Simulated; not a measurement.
# CH3BClF: a spread of methods and bases

Aim: run CH3BClF under a spread of inputs, and see what each costs and gives.

Program: an electronic-structure code, Gaussian basis. Level of theory: the settings change from run to run. These are calculated values, not measurements.

### 1 The geometry

The geometry comes from an earlier relaxation with PBE0-D4 in a triple-zeta def2 set; it is a stationary point, not always the lowest conformer.

SMILES `FCBCl`, 7 atoms, charge 0, spin multiplicity 1.

Atoms are counted from 1 here; the program's logs count them from 0.

Bond lengths: F1–C2 1.379 Å, C2–B3 1.557 Å, C2–H5 1.101 Å, C2–H6 1.101 Å, B3–Cl4 1.731 Å, B3–H7 1.193 Å. Angles: F1–C2–B3 115.8°, F1–C2–H5 108.6°, F1–C2–H6 108.6°, B3–C2–H5 108.9°, B3–C2–H6 108.9°, H5–C2–H6 105.4°, C2–B3–Cl4 122.1°, C2–B3–H7 119.3°, Cl4–B3–H7 118.6°.

### 2 wB97X-V/6-31G

Set apart from the defaults: unrestricted orbitals, relativity set to none.

File in.yaml:

```yaml
crystal:
  periodic: [false, false, false]
  atoms:
    - {symbol: F, position_ang: [-1.411693, 0.980643, 0.176961]}
    - {symbol: C, position_ang: [-0.072312, 0.653403, 0.197557]}
    - {symbol: B, position_ang: [0.277680, -0.800731, -0.233946]}
    - {symbol: Cl, position_ang: [-0.939686, -1.936129, -0.710080]}
    - {symbol: H, position_ang: [0.471867, 1.358023, -0.449549]}
    - {symbol: H, position_ang: [0.316659, 0.827431, 1.212340]}
    - {symbol: H, position_ang: [1.418682, -1.150741, -0.238983]}
basis:
  gaussian: {orbitals: 6-31G}
magnetization: {spin_polarized: true, initial_magnetization: 0}
hamiltonian: {xc: {name: wB97X-V}, pseudopotentials: {relativity: none}}
output: {forces: true}
```

Launch:

```sh
$ dft run in.yaml --threads 2 --pin off --events-out ev --progress --plain --max-ram 4352MiB
```

Output:

```text
Functional definition: wB97X-V
  name "wB97X-V"
  cite "Mardirossian & Head-Gordon, Phys. Chem. Chem. Phys. 16, 9904 (2014) doi:10.1039/C3CP54374A"
  cite "Becke, J. Chem. Phys. 107, 8554 (1997) doi:10.1063/1.475007"
  cite "Vydrov & Van Voorhis, J. Chem. Phys. 133, 244103 (2010) doi:10.1063/1.3521275"
  parameter omega = 0.3/bohr
  parameter cx = 0.167
  parameter cx1 = 0.603
  parameter cx2 = 1.194
  parameter css0 = 0.556
  parameter css1 = -0.257
  parameter cos0 = 1.219
  parameter cos1 = -1.850
  parameter b = 6.0
  parameter c = 0.01
  exchange = spin_sum(e_x_unif_sr(omega)*poly(b97_u_x, 1 - cx, cx1, cx2)) + cx*exact_x_sr(omega) + exact_x_lr(omega)
  correlation = spin_sum(e_c_pw_same_spin*poly(b97_u_same, css0, css1))
      + integral(e_c_pw_opposite_spin*poly(b97_u_opposite, cos0, cos1)) + vv10(b, c)
564 factors; integrals over basis functions are off by at most 2.5e-4 eV
197 factors; integrals over basis functions are off by at most 3.6e-6 eV
mean field evaluation 1: about -16995.5899 eV, gradient 1.6e1 eV
mean field evaluation 2: about -16996.1427 eV, gradient 1.4e1 eV
mean field evaluation 4: about -16996.7151 eV, gradient 6.4e-1 eV
mean field evaluation 8: about -16996.8020 eV, gradient 2.3e-2 eV
mean field evaluation 16: about -16996.8021 eV, gradient 5.6e-5 eV
mean field -16996.80205436 eV, -624.6209546516 hartree, gradient 5.6e-5 eV, S^2 0.000000; 0 other end points of the search recorded, 0 dependent functions left out
the calculation of the forces begins
reference -16996.80205324 eV, -624.6209546104 hartree; 20, 20 occupied and 26, 26 virtual orbitals, 564 factors
Total energy: -16996.80205324 eV, -624.6209546104 hartree
Atom 0 at    -1.411693     0.980643     0.176961 Å, force    -1.985477     0.344830    -0.075423 eV/Å
Atom 1 at    -0.072312     0.653403     0.197557 Å, force     1.834597    -0.168368     0.117627 eV/Å
Atom 2 at     0.277680    -0.800731    -0.233946 Å, force     0.925887     0.667025     0.299756 eV/Å
Atom 3 at    -0.939686    -1.936129    -0.710080 Å, force    -0.893973    -0.846597    -0.353834 eV/Å
Atom 4 at     0.471867     1.358023    -0.449549 Å, force     0.095278     0.022583    -0.053913 eV/Å
Atom 5 at     0.316659     0.827431     1.212340 Å, force     0.083540    -0.017583     0.072202 eV/Å
Atom 6 at     1.418682    -1.150741    -0.238983 Å, force    -0.059852    -0.001891    -0.006414 eV/Å
Dipole moment:     0.547918     0.141113     0.096200 e Å
```

It took 6 s on 2 threads of Arm Neoverse V1, shared host.

Largest force 2.017 eV/Å, dipole 2.76 D, ⟨S²⟩ 0.000.

### 3 wB97/def2-SVPD

This run has coordinates scaled by 1.05, the search for lower states set to off.

File in.yaml:

```yaml
crystal:
  periodic: [false, false, false]
  atoms:
    - {symbol: F, position_ang: [-1.482277, 1.029675, 0.185809]}
    - {symbol: C, position_ang: [-0.075928, 0.686073, 0.207434]}
    - {symbol: B, position_ang: [0.291565, -0.840768, -0.245644]}
    - {symbol: Cl, position_ang: [-0.986670, -2.032936, -0.745584]}
    - {symbol: H, position_ang: [0.495461, 1.425925, -0.472026]}
    - {symbol: H, position_ang: [0.332492, 0.868803, 1.272957]}
    - {symbol: H, position_ang: [1.489616, -1.208278, -0.250933]}
basis:
  gaussian: {orbitals: def2-SVPD}
hamiltonian: {xc: {name: wB97}}
scf: {lower_state_search: off}
```

The command is unchanged.

Output:

```text
Functional definition: wB97
  name "wB97"
  cite "Chai & Head-Gordon, J. Chem. Phys. 128, 084106 (2008) doi:10.1063/1.2834918"
  cite "Becke, J. Chem. Phys. 107, 8554 (1997) doi:10.1063/1.475007"
  parameter omega = 0.4/bohr
  parameter cx1 = 1.13116
  parameter cx2 = -2.74915
  parameter cx3 = 12.0900
  parameter cx4 = -5.71642
  parameter css1 = -2.55352
  parameter css2 = 11.8926
  parameter css3 = -26.9452
  parameter css4 = 17.0927
  parameter cos1 = 3.99051
  parameter cos2 = -17.0066
  parameter cos3 = 1.07292
  parameter cos4 = 8.88211
  # The coefficients of nought are those of the uniform gas.
  exchange = spin_sum(e_x_unif_sr(omega)*poly(b97_u_x, 1, cx1, cx2, cx3, cx4)) + exact_x_lr(omega)
  correlation = spin_sum(e_c_pw_same_spin*poly(b97_u_same, 1, css1, css2, css3, css4))
      + integral(e_c_pw_opposite_spin*poly(b97_u_opposite, 1, cos1, cos2, cos3, cos4))
these checks for a lower state are left out or cut short: stability, starts, cluster_reference, orbital_swaps, neighbouring_geometries, increment
981 factors; their error is unknown
457 factors; integrals over basis functions are off by at most 4.1e-5 eV
mean field evaluation 1: about -16993.1087 eV, gradient 2.6e1 eV
mean field evaluation 2: about -16993.5905 eV, gradient 2.6e1 eV
mean field evaluation 4: about -16994.5724 eV, gradient 1.1e0 eV
mean field evaluation 8: about -16994.5325 eV, gradient 1.7e-1 eV
mean field evaluation 16: about -16994.5326 eV, gradient 1.6e-5 eV
mean field -16994.53261457 eV, -624.5375542773 hartree, gradient 5.0e-6 eV, S^2 0.000000; 0 other end points of the search recorded, 0 dependent functions left out
reference -16994.53260207 eV, -624.5375538183 hartree; 20, 20 occupied and 94, 94 virtual orbitals, 981 factors
Total energy: -16994.53260207 eV, -624.5375538183 hartree
Checks for a lower state left out: stability, starts, cluster_reference, orbital_swaps, neighbouring_geometries, increment
```

Wall time 2 s (2 threads of Arm Neoverse V1, shared host).

### 4 PBE0/def2-TZVPP

Set apart from the defaults: D3(BJ) dispersion, the search for lower states set to full.

File in.yaml:

```yaml
crystal:
  periodic: [false, false, false]
  atoms:
    - {symbol: F, position_ang: [-1.411693, 0.980643, 0.176961]}
    - {symbol: C, position_ang: [-0.072312, 0.653403, 0.197557]}
    - {symbol: B, position_ang: [0.277680, -0.800731, -0.233946]}
    - {symbol: Cl, position_ang: [-0.939686, -1.936129, -0.710080]}
    - {symbol: H, position_ang: [0.471867, 1.358023, -0.449549]}
    - {symbol: H, position_ang: [0.316659, 0.827431, 1.212340]}
    - {symbol: H, position_ang: [1.418682, -1.150741, -0.238983]}
basis:
  gaussian: {orbitals: def2-TZVPP}
hamiltonian: {xc: {name: PBE0}, dispersion: d3bj}
scf: {lower_state_search: full}
```

Launched as before.

Output:

```text
Functional definition: PBE0
  name "PBE0"
  cite "Adamo & Barone, J. Chem. Phys. 110, 6158 (1999) doi:10.1063/1.478522"
  cite "Perdew, Burke & Ernzerhof, Phys. Rev. Lett. 77, 3865 (1996) doi:10.1103/PhysRevLett.77.3865"
  parent pbe
  parameter a = 0.25
  parameter kappa = 0.804
  parameter beta = 0.06672455060314922
  exchange = (1 - a)*pbe_x(kappa = kappa, mu = beta*pi^2/3) + a*exact_x
  correlation = pbe_c(beta = beta)
1007 factors; their error is unknown
mean field evaluation 1: about -16992.7879 eV, gradient 3.5e1 eV
mean field evaluation 2: about -16992.6109 eV, gradient 3.6e1 eV
mean field evaluation 4: about -16995.5130 eV, gradient 1.3e0 eV
mean field evaluation 8: about -16995.5515 eV, gradient 4.1e-2 eV
mean field evaluation 16: about -16992.8205 eV, gradient 3.5e1 eV
mean field -16995.55153707 eV, -624.5749989888 hartree, gradient 4.1e-5 eV, S^2 0.000000; 0 other end points of the search recorded, 0 dependent functions left out
reference -16995.55156386 eV, -624.5749999733 hartree; 20, 20 occupied and 157, 157 virtual orbitals, 1007 factors
Total energy: -16995.64987411 eV, -624.5786128084 hartree
```

Wall time 2.4 s (2 threads of Arm Neoverse V1, shared host); peak memory 0.35 GiB.

### 5 B3LYP/def2-TZVPP

This run has a grid of angular degree 11, D3(BJ) with three-body dispersion.

in.yaml, as its differences from that of step 4:

```diff
@@ -11,4 +11,3 @@
 basis:
-  gaussian: {orbitals: def2-TZVPP}
-hamiltonian: {xc: {name: PBE0}, dispersion: d3bj}
-scf: {lower_state_search: full}
+  gaussian: {orbitals: def2-TZVPP, final_grid: {core_spheres: 5, valence_spheres: 4, degree: 11}}
+hamiltonian: {xc: {name: B3LYP}, dispersion: d3bjatm}
```

Launched as before.

Output:

```text
Functional definition: B3LYP
  name "B3LYP"
  cite "Stephens, Devlin, Chabalowski & Frisch, J. Phys. Chem. 98, 11623 (1994) doi:10.1021/j100096a001"
  cite "Becke, Phys. Rev. A 38, 3098 (1988) doi:10.1103/PhysRevA.38.3098"
  cite "Lee, Yang & Parr, Phys. Rev. B 37, 785 (1988) doi:10.1103/PhysRevB.37.785"
  cite "Vosko, Wilk & Nusair, Can. J. Phys. 58, 1200 (1980) doi:10.1139/p80-159"
  parameter a0 = 0.2
  parameter ax = 0.72
  parameter ac = 0.81
  exchange = (1 - a0 - ax)*slater_x + ax*b88_x + a0*exact_x
  correlation = (1 - ac)*vwn_rpa_c + ac*lyp_c
995 factors; their error is unknown
mean field evaluation 1: about -17001.7058 eV, gradient 4.0e1 eV
mean field evaluation 2: about -17000.7839 eV, gradient 4.4e1 eV
mean field evaluation 4: about -17005.1932 eV, gradient 1.7e0 eV
mean field evaluation 8: about -17005.1908 eV, gradient 7.5e-2 eV
mean field evaluation 16: about -17005.1908 eV, gradient 3.0e-5 eV
mean field -17005.19075726 eV, -624.9292337969 hartree, gradient 1.6e-5 eV, S^2 0.000000; 0 other end points of the search recorded, 0 dependent functions left out
reference -17005.19096637 eV, -624.9292414816 hartree; 20, 20 occupied and 157, 157 virtual orbitals, 995 factors
Total energy: -17005.39252092 eV, -624.9366484749 hartree
```

Wall time 1.8 s (2 threads of Arm Neoverse V1, shared host); peak memory 0.34 GiB.

### 6 PBE-QIDH/pcseg-2

This run has atoms shaken by 0.08 Å, density fitting with cc-pVTZ-jkfit.

File in.yaml:

```yaml
crystal:
  periodic: [false, false, false]
  atoms:
    - {symbol: F, position_ang: [-1.386138, 0.935010, 0.356901]}
    - {symbol: C, position_ang: [-0.028911, 0.742499, 0.122130]}
    - {symbol: B, position_ang: [0.269842, -0.870799, -0.196027]}
    - {symbol: Cl, position_ang: [-0.921343, -2.007994, -0.780473]}
    - {symbol: H, position_ang: [0.382337, 1.292408, -0.534151]}
    - {symbol: H, position_ang: [0.339068, 0.900476, 1.121592]}
    - {symbol: H, position_ang: [1.321523, -1.146514, -0.343158]}
basis:
  gaussian: {orbitals: pcseg-2, fitting: {mean_field: cc-pVTZ-jkfit}}
hamiltonian: {xc: {name: PBE-QIDH}}
output: {forces: true}
```

The command is unchanged.

Output:

```text
Functional definition: PBE-QIDH
  name "PBE-QIDH"
  cite "Brémond, Sancho-García, Pérez-Jiménez & Adamo, J. Chem. Phys. 141, 031101 (2014) doi:10.1063/1.4890314"
  cite "Perdew, Burke & Ernzerhof, Phys. Rev. Lett. 77, 3865 (1996) doi:10.1103/PhysRevLett.77.3865"
  parameter a = 3^(-1/3)
  parameter c = 1/3
  exchange = (1 - a)*pbe_x + a*exact_x
  correlation = (1 - c)*pbe_c + c*(mp2_os + mp2_ss)
448 factors; integrals over basis functions are off by at most 9.3e-1 eV
mean field evaluation 1: about -16983.0652 eV, gradient 2.5e1 eV
mean field evaluation 2: about -16983.0649 eV, gradient 2.5e1 eV
mean field evaluation 4: about -16984.4661 eV, gradient 2.9e0 eV
mean field evaluation 8: about -16984.4832 eV, gradient 3.7e-2 eV
mean field evaluation 16: about -16984.4832 eV, gradient 6.3e-6 eV
mean field -16984.48316195 eV, -624.1682437055 hartree, gradient 6.3e-6 eV, S^2 0.000000; 0 other end points of the search recorded, 0 dependent functions left out
8 core orbitals not correlated: weight in the atoms' cores, before any rotation towards them, 1.000 or more for the frozen orbitals, at most 0.000 for the correlated occupied ones
reference -16984.48317407 eV, -624.1682441510 hartree; 12, 12 occupied and 146, 146 virtual orbitals, 448 factors
second order -20.83760554 eV of doubles, -0.00000000 eV of singles
the calculation of the forces begins
Total energy: -16991.42904259 eV, -624.4235001108 hartree
Atom 0 at    -1.386138     0.935010     0.356901 Å, force    -0.076905     0.548734    -1.033320 eV/Å
Atom 1 at    -0.028911     0.742499     0.122130 Å, force    -3.752946    -7.457350     5.933804 eV/Å
Atom 2 at     0.269842    -0.870799    -0.196027 Å, force    -2.725705     2.596922    -0.896578 eV/Å
Atom 3 at    -0.921343    -2.007994    -0.780473 Å, force     0.220117     0.498377     0.599377 eV/Å
Atom 4 at     0.382337     1.292408    -0.534151 Å, force     2.539007     4.438633    -4.840152 eV/Å
Atom 5 at     0.339068     0.900476     1.121592 Å, force     1.093367     0.333124     0.111781 eV/Å
Atom 6 at     1.321523    -1.146514    -0.343158 Å, force     2.703065    -0.958441     0.125087 eV/Å
Dipole moment:     0.470809     0.052250     0.029199 e Å
```

Run time: 6.5 s. Hardware: 2 threads of Arm Neoverse V1, shared host; peak memory 0.29 GiB.

Largest force 10.242 eV/Å, dipole 2.28 D.

(Part 1 of 2 ends here.)
